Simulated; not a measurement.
# SiC2N4: lattice vibrations and screening

This session takes SiC2N4 and sets out to relax to small forces and stress, get the zone-centre modes and read the electric field gradients at the nuclei.

Computed with an electronic-structure code (DFT PBEsol, scalar-relativistic, plane waves, PAW, unless a step's input says otherwise).

2 further runs of the same task are left out: 2 set aside as unsound or not needed.

### Step 1. The starting structure

It takes space group Pn-3m (No. 224, cubic). The conventional cell has a = 6.668 Å, b = 6.668 Å, c = 6.668 Å, α = 90.00°, β = 90.00°, γ = 90.00°. Si (site symmetry -43m) has 4 N at 1.68 Å in its first shell of neighbours. C (site symmetry -3m) is surrounded by 2 N at 1.21 Å. Around N (site symmetry 3m) lie 1 C at 1.21 Å and 1 Si at 1.68 Å.

Structure file:

```
CELL_PARAMETERS angstrom
6.66834 0.00000 0.00000
0.00000 6.66834 0.00000
0.00000 0.00000 6.66834
ATOMIC_POSITIONS crystal
Si 0.00000 0.00000 0.00000
Si 0.50000 0.50000 0.50000
C 0.75000 0.75000 0.75000
C 0.75000 0.25000 0.25000
C 0.25000 0.25000 0.75000
C 0.25000 0.75000 0.25000
N 0.85448 0.85448 0.85448
N 0.64552 0.35448 0.35448
N 0.14552 0.14552 0.85448
N 0.35448 0.64552 0.35448
N 0.85448 0.14552 0.14552
N 0.64552 0.64552 0.64552
N 0.14552 0.85448 0.14552
N 0.35448 0.35448 0.64552
```

This cell was relaxed beforehand with the same method: volume 21.18 Å³/atom, gap on the mesh 4.23 eV.

### Step 2. Relaxing to 0.001 eV/Å

The response runs start from a cell at rest, found with their own mesh and filling of the bands.

Contents of input.yaml:

```yaml
crystal:
  lattice:
    - [6.668335891, 0.0, 0.0]
    - [0.0, 6.668335891, 0.0]
    - [0.0, 0.0, 6.668335891]
  atoms:
    - { symbol: Si, position: [0.0, 0.0, 0.0] }
    - { symbol: Si, position: [0.5, 0.5, 0.5] }
    - { symbol: C, position: [0.75, 0.75, 0.75] }
    - { symbol: C, position: [0.75, 0.25, 0.25] }
    - { symbol: C, position: [0.25, 0.25, 0.75] }
    - { symbol: C, position: [0.25, 0.75, 0.25] }
    - { symbol: "N", position: [0.8544825763, 0.8544825763, 0.8544825763] }
    - { symbol: "N", position: [0.6455174237, 0.3544825763, 0.3544825763] }
    - { symbol: "N", position: [0.1455174237, 0.1455174237, 0.8544825763] }
    - { symbol: "N", position: [0.3544825763, 0.6455174237, 0.3544825763] }
    - { symbol: "N", position: [0.8544825763, 0.1455174237, 0.1455174237] }
    - { symbol: "N", position: [0.6455174237, 0.6455174237, 0.6455174237] }
    - { symbol: "N", position: [0.1455174237, 0.8544825763, 0.1455174237] }
    - { symbol: "N", position: [0.3544825763, 0.3544825763, 0.6455174237] }
basis:
  ecutwfc: 420
kpoints:
  mp_grid: { grid: [4, 4, 4] }
hamiltonian:
  xc: pbesol
scf:
  occupations: { method: fixed }
output:
  forces: true
  stress: true
  eigenvalues: true
relax:
  adjacent_minimum: "off"
  f_tol: 0.001
  max_steps: 60
  cell: { stress_tol: 0.01 }
```

Launch:

```sh
$ dft run input.yaml --threads 4 --pin off --max-ram 12288MiB --backend cpu --events-out ev --progress --plain --runs-dir out
```

Log (excerpt; [...] marks lines left out):

```text
Warning: RAYON_NUM_THREADS=4 ignored (pool sized by the plan → 4); use --threads N
[...]
Pseudopotentials: kind: paw
Pseudopotential: Si, paw, valence charge 4, recommended cutoff 420 eV (normal), Si.paw
Pseudopotential: C, paw, valence charge 4, recommended cutoff 420 eV (normal), C.paw
Pseudopotential: N, paw, valence charge 5, recommended cutoff 420 eV (normal), N.paw
Functional definition: PBEsol
[...]
Crystal: 14 atoms, lattice volume = 296.519 Å³
Basis set: ecut = 420 eV, 5743 PW (Γ), exchange–correlation on 90×90×90 points (8 copies of the dense FFT grid, shifted against one another)
Bands: 46, of which v1, the nominal top of the filled ones, is band 32 counted from 1 (31 counted from 0)
Symmetry: 48 space group operations
Space group: Pn-3m (ITA 224), of the structure as read, at distance tolerance 6.7e-5 Å
k-points: 10 of 64
[...]
SCF iter   1: F=—  HF=-5260.425962 eV  |F-HF|=—  |Δ(HF+E_count)|=         —  Δρ=6.43e-3  dr2=1.13e-1  ethr=1.77e-3  ⟨swp⟩=5.3  Hψ=2061  notcnv=0  defer=106
[...]
relax step   1: F+E_penalty+E_count = -5260.40075674 eV  Δ(F+E_penalty+E_count) = +0.000e0 eV  max|allowed force component| = 8.580e-4 eV/Å  Δτ_max = 0.0000 Å  P = +0.010 GPa  Ω = 296.519 Å³  (7 SCF iters, dr2 threshold 1.00e-7 eV, accepted)
[...]
  atom   6  C     -0.00000000    -0.00000000    -0.00000000
  atom   7  N     -0.00082257    -0.00082257    -0.00082257
  atom   8  N      0.00082257    -0.00082257    -0.00082257
[...]
--- Stress (GPa, compression-positive) ---
        0.009695       0.000000       0.000000
        0.000000       0.009695       0.000000
        0.000000       0.000000       0.009695
  P = ⅓ Tr σ = 0.0097 GPa (0.097 kbar)
--- Band table (eV; the first three rows and the last of 10) ---
[...]
--- Relaxed structure (1 steps of the walk, 1 accepted, 1 SCFs on fresh bases) ---
  F+E_penalty+E_count = -5260.40075674 eV   max|allowed force component| = 8.226e-4 eV/Å   (the final SCF, on the basis selected at the relaxed cell)
  cell:  # Å, volume = 296.5189 Å³
    - [6.668335891, 0.0, 0.0]
    - [0.0, 6.668335891, 0.0]
    - [0.0, 0.0, 6.668335891]
  atoms:
    - { symbol: Si, position: [0.0, 0.0, 0.0] }
    - { symbol: Si, position: [0.5, 0.5, 0.5] }
    - { symbol: C, position: [0.75, 0.75, 0.75] }
    - { symbol: C, position: [0.75, 0.25, 0.25] }
    - { symbol: C, position: [0.25, 0.25, 0.75] }
    - { symbol: C, position: [0.25, 0.75, 0.25] }
    - { symbol: N, position: [0.8544825762999999, 0.8544825762999999, 0.8544825762999999] }
    - { symbol: N, position: [0.6455174237, 0.3544825763, 0.3544825763] }
    - { symbol: N, position: [0.1455174237, 0.1455174237, 0.8544825762999999] }
    - { symbol: N, position: [0.3544825763, 0.6455174237, 0.3544825763] }
    - { symbol: N, position: [0.8544825762999999, 0.1455174237, 0.1455174237] }
    - { symbol: N, position: [0.6455174237, 0.6455174237, 0.6455174237] }
    - { symbol: N, position: [0.1455174237, 0.8544825762999999, 0.1455174237] }
    - { symbol: N, position: [0.3544825763, 0.3544825763, 0.6455174237] }
```

Wall time 2 s (4 threads of AMD EPYC 9R45 (Zen 5), shared host); peak memory 0.77 GiB.

The steps of the relaxation:

| step | energy from step 1 (eV/cell) | largest force component (eV/Å) | pressure (GPa) | volume (Å³) |
| --- | --- | --- | --- | --- |
| 1 | 0.0000 | 0.0009 | 0.01 | 296.52 |
| 2 | 0.0000 | 0.0008 | 0.01 | 296.52 |

Step 1 is the start. Step 2 repeats the geometry before it on a plane-wave basis chosen anew for that cell, so its energy need not be comparable with the rows above.

|  | before | after | change |
| --- | --- | --- | --- |
| a (Å) | 6.668 | 6.668 | 0.0 % |
| b (Å) | 6.668 | 6.668 | 0.0 % |
| c (Å) | 6.668 | 6.668 | 0.0 % |
| volume (Å³/atom) | 21.18 | 21.18 | 0.0 % |
| shortest distance (Å) | 1.207 | 1.207 | 0.0 % |
| space group (0.01 Å) | Pn-3m | Pn-3m | same |

The run keeps the 48 symmetry operations of the start, so it could not have lowered the symmetry.

### Step 3. Zone-centre modes

input.yaml, as its differences from that of step 2:

```diff
@@ -29,9 +29,6 @@
 output:
-  forces: true
-  stress: true
   eigenvalues: true
-relax:
-  adjacent_minimum: "off"
-  f_tol: 0.001
-  max_steps: 60
-  cell: { stress_tol: 0.01 }
+phonons:
+  method: dfpt
+  dielectric: true
+  rigid_motions: translations
```

Launch:

```sh
$ dft run input.yaml --threads 4 --pin off --max-ram 12288MiB --backend cpu --events-out ev --progress --plain --runs-dir out
```

Log:

```text
Warning: RAYON_NUM_THREADS=4 ignored (pool sized by the plan → 4); use --threads N
Engine: dft, x86_64-unknown-linux-gnu
[... 5 set-up lines as earlier in the session ...]
  exchange = pbesol_x
  correlation = pbesol_c
Crystal: 14 atoms, lattice volume = 296.519 Å³
Basis set: ecut = 420 eV, 5743 PW (Γ), exchange–correlation on 96×96×96 points (8 copies of the dense FFT grid, shifted against one another)
Bands: 46, of which v1, the nominal top of the filled ones, is band 32 counted from 1 (31 counted from 0)
[... 1 set-up line as earlier in the session ...]
k-points: 24 of 64 (irreducible under 2 space group operations, time reversal used)
Non-local potential: Si, projectors of the file, l = 0: 2, l = 1: 2, l = 2: 2
Non-local potential: C, projectors of the file, l = 0: 2, l = 1: 2, l = 2: 1
Non-local potential: N, projectors of the file, l = 0: 2, l = 1: 2, l = 2: 1
PAW form: soft (Blöchl's): semilocal exchange-correlation on the pseudo side does not see the compensation charge
PAW frozen core: Si, regenerated for the run's functional, and the local potential with it (the file was generated under x = pbe(κ = 0.804, μ = 0.2195149727645171), c = pbe(β = 0.06672455060314922))
PAW frozen core: C, regenerated for the run's functional, and the local potential with it (the file was generated under x = pbe(κ = 0.804, μ = 0.2195149727645171), c = pbe(β = 0.06672455060314922))
PAW frozen core: N, regenerated for the run's functional, and the local potential with it (the file was generated under x = pbe(κ = 0.804, μ = 0.2195149727645171), c = pbe(β = 0.06672455060314922))
PAW one-centre angular grid: Si, 110 points (default); XC on 64 Gauss nodes
PAW one-centre angular grid: C, 110 points (default); XC on 64 Gauss nodes
PAW one-centre angular grid: N, 110 points (default); XC on 64 Gauss nodes
Initial density: superposition of atomic densities (neutral atoms: chi_scale 0, normalization atom), corrected by the library's trained network
Initial wavefunctions: pseudopotential atomic-orbital guess
Functional: x = pbesol(κ = 0.804, μ = 0.12345679012345678), c = pbesol(β = 0.046)
SCF iter   1: F=—  HF=-5260.425867 eV  |F-HF|=—  |Δ(HF+E_count)|=         —  Δρ=6.43e-3  dr2=1.13e-1  ethr=1.77e-3  ⟨swp⟩=5.5  Hψ=4927  notcnv=0  defer=260
preconditioner: auto → Resta (q_TF=auto, 2.113 Å⁻¹)  ε∞=2.5  [insulator: Δε(μ)=4.130 eV  Ē_g=14.123 eV  n_scr=56 (ndim 8)  ℏωp=17.3 eV  f_vac=0.392  ε∞_Penn≈2.5  vacuum switching on, ρ_ref=1.4e-2 e/Å³]
SCF iter   2: F=—  HF=-5260.400222 eV  |F-HF|=—  |Δ(HF+E_count)|=   2.56e-2  Δρ=1.96e-3  dr2=1.01e-2  ethr=1.77e-4  ⟨swp⟩=2.0  Hψ=1929  notcnv=0  defer=279
SCF iter   3: F=—  HF=-5260.399942 eV  |F-HF|=—  |Δ(HF+E_count)|=   2.79e-4  Δρ=8.91e-4  dr2=1.55e-3  ethr=1.58e-5  ⟨swp⟩=2.5  Hψ=1740  notcnv=0  defer=285
SCF iter   4: F=—  HF=-5260.400638 eV  |F-HF|=—  |Δ(HF+E_count)|=   6.96e-4  Δρ=3.07e-4  dr2=1.54e-4  ethr=2.42e-6  ⟨swp⟩=2.3  Hψ=1452  notcnv=0  defer=279
SCF iter   5: F=—  HF=-5260.400828 eV  |F-HF|=—  |Δ(HF+E_count)|=   1.90e-4  Δρ=3.96e-5  dr2=2.51e-6  ethr=2.40e-7  ⟨swp⟩=2.2  Hψ=1687  notcnv=0  defer=275
SCF iter   6: F=—  HF=-5260.400757 eV  |F-HF|=—  |Δ(HF+E_count)|=   7.16e-5  Δρ=8.85e-6  dr2=2.27e-7  ethr=3.92e-9  ⟨swp⟩=2.2  Hψ=1637  notcnv=0  defer=211
SCF iter   7: F=—  HF=-5260.400757 eV  |F-HF|=—  |Δ(HF+E_count)|=   3.90e-8  Δρ=2.17e-6  dr2=7.14e-9  ethr=3.54e-10  ⟨swp⟩=2.0  Hψ=1452  notcnv=0  defer=211
SCF iter   8: F=-5260.400757 eV  HF=-5260.400757 eV  |F-HF|=7.09e-11  |Δ(HF+E_count)|=   5.69e-9  Δρ=1.92e-7  dr2=9.64e-11  ethr=1.00e-12  ⟨swp⟩=18.1  Hψ=10086  notcnv=0
SCF 1 converged in 8 iterations: F = -5260.400757 eV  dr2 = 9.64e-11
DFPT response loops at Γ: preconditioner auto → none (the input reference at scf.mixing.eps_inf says where Resta's filter doesn't serve); β = 0.50; Broyden in place of MSR1
SCF converged after 8 iterations
Free energy (F): -5260.400757 eV
Harris-Foulkes:  -5260.400757 eV  (|F-HF|=7.09e-11)
Internal energy: -5260.400757 eV  (E = F + TS)
E sigma→0 (E₀):  -5260.400757 eV
Fermi energy:    -0.845734 eV
--- Per-component energies (eV) ---
  E_band       = -554.790651
  E_kinetic    = 1500.871687
  E_local      = -5000.598746  (includes V_loc(G=0)·N_el)
  E_nonlocal   = 531.445441
  E_hartree    = 1764.593691
  E_xc         = -762.613312
  E_vxc        = -919.932473  (∫ρ·V_xc dr)
  E_paw        = -2368.088895  (= ΣΔE_a)
  E_vpaw       = -195.765034  (= ΣTr[D̂ρ^β])
  E_aug_tail   = 0.000847  (compensation charges beyond the density's cutoff)
  E_ewald      = -926.383783
  E_core_change = 0.372314  (= ΣΔE_core)
  E_smearing   = -0.000000  (= −TS)
  E_closure    = 0.000000  (closes the sum)
  Σ components = -5260.400757   (vs F -5260.400757, Δ=0.00e0)
--- Band table (eV; the first three rows and the last of 24) ---
  k-point 0: bands = ["-19.0872", "-18.6780", "-18.6780", "-18.6780", "-17.6729", "-16.9021", "-16.9021", "-16.9021", "-12.5013", "-11.3447", "-9.0760", "-9.0760", "-9.0760", "-8.1825", "-8.1825", "-8.1825", "-5.7253", "-5.7253", "-5.4247", "-5.4247", "-5.4247", "-5.1034", "-5.1034", "-5.1034", "-2.5732", "-2.5732", "-2.5732", "-2.3753", "-2.3753", "-0.8457", "-0.8457", "-0.8457", "3.5387", "3.5387", "3.5387", "3.7538", "4.5543", "4.5543", "6.6356", "6.6356", "6.6356", "6.8162", "6.8162", "6.8162", "7.1555", "7.4445"]
  k-point 1: bands = ["-19.0435", "-18.7643", "-18.6779", "-18.6779", "-17.5403", "-17.0067", "-16.9023", "-16.9023", "-12.3521", "-11.5508", "-9.0865", "-9.0865", "-8.8997", "-8.2826", "-8.1632", "-8.1632", "-5.6917", "-5.6529", "-5.4799", "-5.4197", "-5.4197", "-5.2207", "-5.1591", "-5.1591", "-2.5315", "-2.3896", "-2.3853", "-2.3853", "-2.1514", "-1.0869", "-1.0554", "-1.0554", "3.5876", "3.7970", "3.7970", "4.0867", "4.3198", "4.8692", "5.9547", "6.0865", "6.0865", "6.3249", "7.1765", "7.1765", "7.3321", "7.5633"]
  k-point 2: bands = ["-18.9222", "-18.9222", "-18.6778", "-18.6778", "-17.2623", "-17.2623", "-16.9023", "-16.9023", "-11.9761", "-11.9761", "-9.0965", "-9.0965", "-8.5568", "-8.5568", "-8.1437", "-8.1437", "-5.5965", "-5.5965", "-5.4577", "-5.4577", "-5.4115", "-5.4115", "-5.2151", "-5.2151", "-2.4468", "-2.4468", "-2.1262", "-2.1262", "-1.6274", "-1.6274", "-1.3345", "-1.3345", "3.8818", "3.8818", "4.1341", "4.1341", "4.8777", "4.8777", "5.5991", "5.5991", "5.6258", "5.6258", "7.4875", "7.4875", "7.7902", "7.7902"]
  k-point 23: bands = ["-19.0738", "-18.6824", "-18.6824", "-18.6824", "-17.6765", "-16.9019", "-16.9019", "-16.9019", "-12.4992", "-11.3471", "-9.0734", "-9.0734", "-9.0734", "-8.1968", "-8.1968", "-8.1968", "-5.5724", "-5.5724", "-5.5704", "-5.5704", "-5.5704", "-5.0580", "-5.0580", "-5.0580", "-2.4953", "-2.4953", "-2.4953", "-2.3907", "-2.3907", "-0.8666", "-0.8666", "-0.8666", "3.4357", "3.4357", "3.4357", "4.5672", "4.5672", "5.9713", "5.9713", "5.9713", "6.6534", "6.6534", "6.6534", "6.6712", "6.6712", "6.6712"]
--- Phonons (Γ-DFPT): 3 representative perturbations + reference, on 24 of 64 k-points (Σ response iterations 11) ---
  k mesh reduced under 2 symmetry operations, with k and −k counted as one. Each operation leaves every solved perturbation unchanged. A smaller set is not considered because the run solves the response to a homogeneous field
  ASR residual: 9.467e-5 → 0.000e0 eV/Å²; symmetrization residual: 1.884e-6 eV/Å²
  ASR residual per site (eV/Å²): 1.48e-5 1.48e-5 6.77e-5 6.77e-5 6.77e-5 6.77e-5 9.47e-5 9.47e-5 9.47e-5 9.47e-5 9.47e-5 9.47e-5 9.47e-5 9.47e-5
  Γ frequencies (cm⁻¹): -27.35 -27.35 -27.35 -19.29 -19.29 -19.29 0.00 0.00 0.00 216.98 216.98 224.28 224.28 224.28 239.21 239.21 299.12 299.12 299.12 527.26 527.26 527.26 528.32 528.32 528.32 536.22 536.22 588.92 588.92 588.92 687.55 771.58 771.58 771.58 1611.20 1616.14 1616.14 1616.14 2248.05 2248.05 2248.05 2422.10
  ε∞ (high-frequency dielectric tensor):
        2.610890     0.000000     0.000000
        0.000000     2.610890     0.000000
        0.000000     0.000000     2.610890
  softest optical mode at Γ: -27.35 cm⁻¹; the repairs (sum rule, projections) moved no ω² at Γ by more than (2.02 cm⁻¹)²
  Born effective charges Z* (e; rows j = field, columns β = displacement):
    site 0:
         5.28692   -0.00000    0.00000
        -0.00000    5.28692    0.00000
         0.00000    0.00000    5.28692
    site 1:
         5.28692   -0.00000    0.00000
        -0.00000    5.28692    0.00000
         0.00000    0.00000    5.28692
    site 2:
         2.09219    1.99074    1.99074
         1.99074    2.09219    1.99074
         1.99074    1.99074    2.09219
    site 3:
         2.09219   -1.99074   -1.99074
        -1.99074    2.09219    1.99074
        -1.99074    1.99074    2.09219
    site 4:
         2.09219    1.99074   -1.99074
         1.99074    2.09219   -1.99074
        -1.99074   -1.99074    2.09219
    site 5:
         2.09219   -1.99074    1.99074
        -1.99074    2.09219   -1.99074
         1.99074   -1.99074    2.09219
    site 6:
        -2.36782   -1.58484   -1.58484
        -1.58484   -2.36782   -1.58484
        -1.58484   -1.58484   -2.36782
    site 7:
        -2.36782    1.58484    1.58484
         1.58484   -2.36782   -1.58484
         1.58484   -1.58484   -2.36782
    site 8:
        -2.36782   -1.58484    1.58484
        -1.58484   -2.36782    1.58484
         1.58484    1.58484   -2.36782
    site 9:
        -2.36782    1.58484   -1.58484
         1.58484   -2.36782    1.58484
        -1.58484    1.58484   -2.36782
    site 10:
        -2.36782    1.58484    1.58484
         1.58484   -2.36782   -1.58484
         1.58484   -1.58484   -2.36782
    site 11:
        -2.36782   -1.58484   -1.58484
        -1.58484   -2.36782   -1.58484
        -1.58484   -1.58484   -2.36782
    site 12:
        -2.36782    1.58484   -1.58484
         1.58484   -2.36782    1.58484
        -1.58484    1.58484   -2.36782
    site 13:
        -2.36782   -1.58484    1.58484
        -1.58484   -2.36782    1.58484
         1.58484    1.58484   -2.36782
  Z* charge neutrality: 1.761e-5 e pre-enforcement
  k-mesh period / interband length: 26.7 Å / 1.22 Å = 21.80 at k = (-0.5000, -0.5000, -0.5000), direct gap 4.302 eV — 14 or more, which is no proof of convergence
  optical modes at Γ without the LO–TO term, one row a degenerate level:
      ω (cm⁻¹)  modes    IR ((D/Å)²/amu)
        -27.35      3             0.0000
        -19.29      3             0.0000
        216.98      2             0.0000
        224.28      3             0.0000
        239.21      2             0.0000
        299.12      3            34.4292
        527.26      3             7.7292
        528.32      3             0.0000
        536.22      2             0.0000
        588.92      3             0.0000
        687.55      1             0.0000
        771.58      3           193.3256
       1611.20      1             0.0000
       1616.14      3             0.0000
       2248.05      3           606.0772
       2422.10      1             0.0000
  optical modes at Γ + LO–TO along q̂ = [1.0000, 0.0000, 0.0000]:
      ω (cm⁻¹)  modes    IR ((D/Å)²/amu)
        -27.35      3             0.0000
        -19.29      3             0.0000
        216.98      2             0.0000
        224.28      3             0.0000
        239.21      2             0.0000
        299.12      2            22.9528
        332.06      1             4.8925
        527.26      2             5.1528
        528.32      3             0.0000
        531.67      1             1.1048
        536.22      2             0.0000
        588.92      3             0.0000
        687.55      1             0.0000
        771.58      2           128.8837
        872.69      1            55.3765
       1611.20      1             0.0000
       1616.14      3             0.0000
       2248.05      2           404.0515
       2373.78      1           219.1465
       2422.10      1             0.0000
  optical modes at Γ + LO–TO along q̂ = [0.0000, 1.0000, 0.0000]:
      ω (cm⁻¹)  modes    IR ((D/Å)²/amu)
        -27.35      3             0.0000
        -19.29      3             0.0000
        216.98      2             0.0000
        224.28      3             0.0000
        239.21      2             0.0000
        299.12      2            22.9528
        332.06      1             4.8925
        527.26      2             5.1528
        528.32      3             0.0000
        531.67      1             1.1048
        536.22      2             0.0000
        588.92      3             0.0000
        687.55      1             0.0000
        771.58      2           128.8837
        872.69      1            55.3765
       1611.20      1             0.0000
       1616.14      3             0.0000
       2248.05      2           404.0515
       2373.78      1           219.1465
       2422.10      1             0.0000
  optical modes at Γ + LO–TO along q̂ = [0.0000, 0.0000, 1.0000]:
      ω (cm⁻¹)  modes    IR ((D/Å)²/amu)
        -27.35      3             0.0000
        -19.29      3             0.0000
        216.98      2             0.0000
        224.28      3             0.0000
        239.21      2             0.0000
        299.12      2            22.9528
        332.06      1             4.8925
        527.26      2             5.1528
        528.32      3             0.0000
        531.67      1             1.1048
        536.22      2             0.0000
        588.92      3             0.0000
        687.55      1             0.0000
        771.58      2           128.8837
        872.69      1            55.3765
       1611.20      1             0.0000
       1616.14      3             0.0000
       2248.05      2           404.0515
       2373.78      1           219.1465
       2422.10      1             0.0000
```

Wall time 18 s (4 threads of AMD EPYC 9R45 (Zen 5), shared host); peak memory 1.8 GiB.

The optical modes at Γ, the three translations left out and without the macroscopic field of LO modes (i: imaginary):

| cm⁻¹ | THz | modes | IR intensity ((D/Å)²/amu) |
| --- | --- | --- | --- |
| 27i | 0.82i | 3 | 0.00 |
| 19i | 0.58i | 3 | 0.00 |
| 217 | 6.50 | 2 | 0.00 |
| 224 | 6.72 | 3 | 0.00 |
| 239 | 7.17 | 2 | 0.00 |
| 299 | 8.97 | 3 | 34.43 |
| 527 | 15.81 | 3 | 7.73 |
| 528 | 15.84 | 3 | 0.00 |
| 536 | 16.08 | 2 | 0.00 |
| 589 | 17.66 | 3 | 0.00 |
| 688 | 20.61 | 1 | 0.00 |
| 772 | 23.13 | 3 | 193.33 |
| 1611 | 48.30 | 1 | 0.00 |
| 1616 | 48.45 | 3 | 0.00 |
| 2248 | 67.39 | 3 | 606.08 |
| 2422 | 72.61 | 1 | 0.00 |

Diagonal Born charges in e, distinct sites:

| atom | Z*xx | Z*yy | Z*zz | mean |
| --- | --- | --- | --- | --- |
| Si1 | 5.29 | 5.29 | 5.29 | 5.29 |
| C3 | 2.09 | 2.09 | 2.09 | 2.09 |
| N7 | -2.37 | -2.37 | -2.37 | -2.37 |

(Part 1 of 2 ends here.)
